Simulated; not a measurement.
# Si: the cost of one run

Method: DFT PBE, scalar-relativistic, plane waves, PAW.

### Step 1. The system as given

The structure is monoclinic, space group C2/m (No. 12). Conventional cell: a = 13.829 Å, b = 3.846 Å, c = 6.333 Å, α = 90.00°, β = 96.77°, γ = 90.00°. Around Si (site symmetry m) lie 4 Si at 2.34 to 2.38 Å. Si (site symmetry m) has 4 Si at 2.38 to 2.41 Å in its first shell of neighbours. Si (site symmetry m) has 4 Si at 2.32 to 2.34 Å in its first shell of neighbours. Si (site symmetry m) is surrounded by 4 Si at 2.32 to 2.41 Å.

Structure file:

```
Si
1.0
     0.00000   -7.69186    0.00000
     6.16740    1.92297    6.28881
    -7.66113    1.92297    6.28881
Si
32
Cartesian
  0.1152 0.0000 5.4962
  -0.6317 0.0000 11.7850
  0.1152 -3.8459 5.4962
  -0.6317 -3.8459 11.7850
  -0.8620 0.0000 0.7926
  -1.6089 0.0000 7.0814
  -0.8620 -3.8459 0.7926
  -1.6089 -3.8459 7.0814
  -0.4190 1.9230 10.3979
  -0.4190 -1.9230 10.3979
  0.3279 -1.9230 4.1091
  0.3279 -5.7689 4.1091
  -1.8216 1.9230 8.4685
  -1.8216 -1.9230 8.4685
  -1.0748 -1.9230 2.1797
  -1.0748 -5.7689 2.1797
  -4.7620 1.9230 6.6492
  -4.7620 -1.9230 6.6492
  2.1523 0.0000 6.6492
  2.1523 -3.8459 6.6492
  -3.6460 0.0000 5.9284
  -3.6460 -3.8459 5.9284
  3.2683 -1.9230 5.9284
  3.2683 -5.7689 5.9284
  -4.2110 0.0000 3.6826
  -4.2110 -3.8459 3.6826
  2.7032 -1.9230 3.6826
  2.7032 -5.7689 3.6826
  -4.1970 1.9230 8.8950
  -4.1970 -1.9230 8.8950
  2.7173 0.0000 8.8950
  2.7173 -3.8459 8.8950
```

The runs take a perfect supercell of 32 atoms; the defect goes to fractional position (0.218, 0.492, 0.382).

### Step 2. The perfect supercell

Contents of input.yaml:

```yaml
crystal:
  lattice:
    - [-1.0e-06, -7.691861, 0.0]
    - [6.1674, 1.922965, 6.288814]
    - [-7.661131, 1.922965, 6.288814]
  atoms:
    - { symbol: Si, position: [0.218491, 0.492512, 0.381452] }
    - { symbol: Si, position: [0.468491, 0.992512, 0.881452] }
    - { symbol: Si, position: [0.718491, 0.492512, 0.381452] }
    - { symbol: Si, position: [0.968491, 0.992512, 0.881452] }
    - { symbol: Si, position: [0.031509, 0.007488, 0.118548] }
    - { symbol: Si, position: [0.281509, 0.507488, 0.618548] }
    - { symbol: Si, position: [0.531509, 0.007488, 0.118548] }
    - { symbol: Si, position: [0.781509, 0.507488, 0.618548] }
    - { symbol: Si, position: [0.163349, 0.885698, 0.767698] }
    - { symbol: Si, position: [0.663349, 0.885698, 0.767698] }
    - { symbol: Si, position: [0.413349, 0.385698, 0.267698] }
    - { symbol: Si, position: [0.913349, 0.385698, 0.267698] }
    - { symbol: Si, position: [0.086651, 0.614302, 0.732302] }
    - { symbol: Si, position: [0.586651, 0.614302, 0.732302] }
    - { symbol: Si, position: [0.336651, 0.114302, 0.232302] }
    - { symbol: Si, position: [0.836651, 0.114302, 0.232302] }
    - { symbol: Si, position: [0.014327, 0.241397, 0.815911] }
    - { symbol: Si, position: [0.514327, 0.241397, 0.815911] }
    - { symbol: Si, position: [0.264327, 0.741397, 0.315911] }
    - { symbol: Si, position: [0.764327, 0.741397, 0.315911] }
    - { symbol: Si, position: [0.235673, 0.258603, 0.684089] }
    - { symbol: Si, position: [0.735673, 0.258603, 0.684089] }
    - { symbol: Si, position: [0.485673, 0.758603, 0.184089] }
    - { symbol: Si, position: [0.985673, 0.758603, 0.184089] }
    - { symbol: Si, position: [0.146394, 0.019898, 0.565679] }
    - { symbol: Si, position: [0.646394, 0.019898, 0.565679] }
    - { symbol: Si, position: [0.396394, 0.519898, 0.065679] }
    - { symbol: Si, position: [0.896394, 0.519898, 0.065679] }
    - { symbol: Si, position: [0.103606, 0.480102, 0.934321] }
    - { symbol: Si, position: [0.603606, 0.480102, 0.934321] }
    - { symbol: Si, position: [0.353606, 0.980102, 0.434321] }
    - { symbol: Si, position: [0.853606, 0.980102, 0.434321] }
basis:
  ecutwfc: 420
  fft_grid_basis: typed
kpoints:
  mp_grid: { grid: [2, 2, 1] }
hamiltonian:
  xc: pbe
  pseudopotentials: { kind: paw }
scf:
  occupations: { method: gaussian, width: 0.05 }
output:
  forces: true
  stress: false
  eigenvalues: true
  bader: false
  write_density: true
  volumetric_format: npy
```

Started as:

```console
$ dft run input.yaml --threads 4 --pin off --max-ram 10240MiB --backend cpu --events-out ev --progress --plain --runs-dir out
```

Q: Estimate wall time and peak memory on 4 threads of Arm Neoverse V1, shared host.

About 4 s, with a peak of 1.7 GiB.
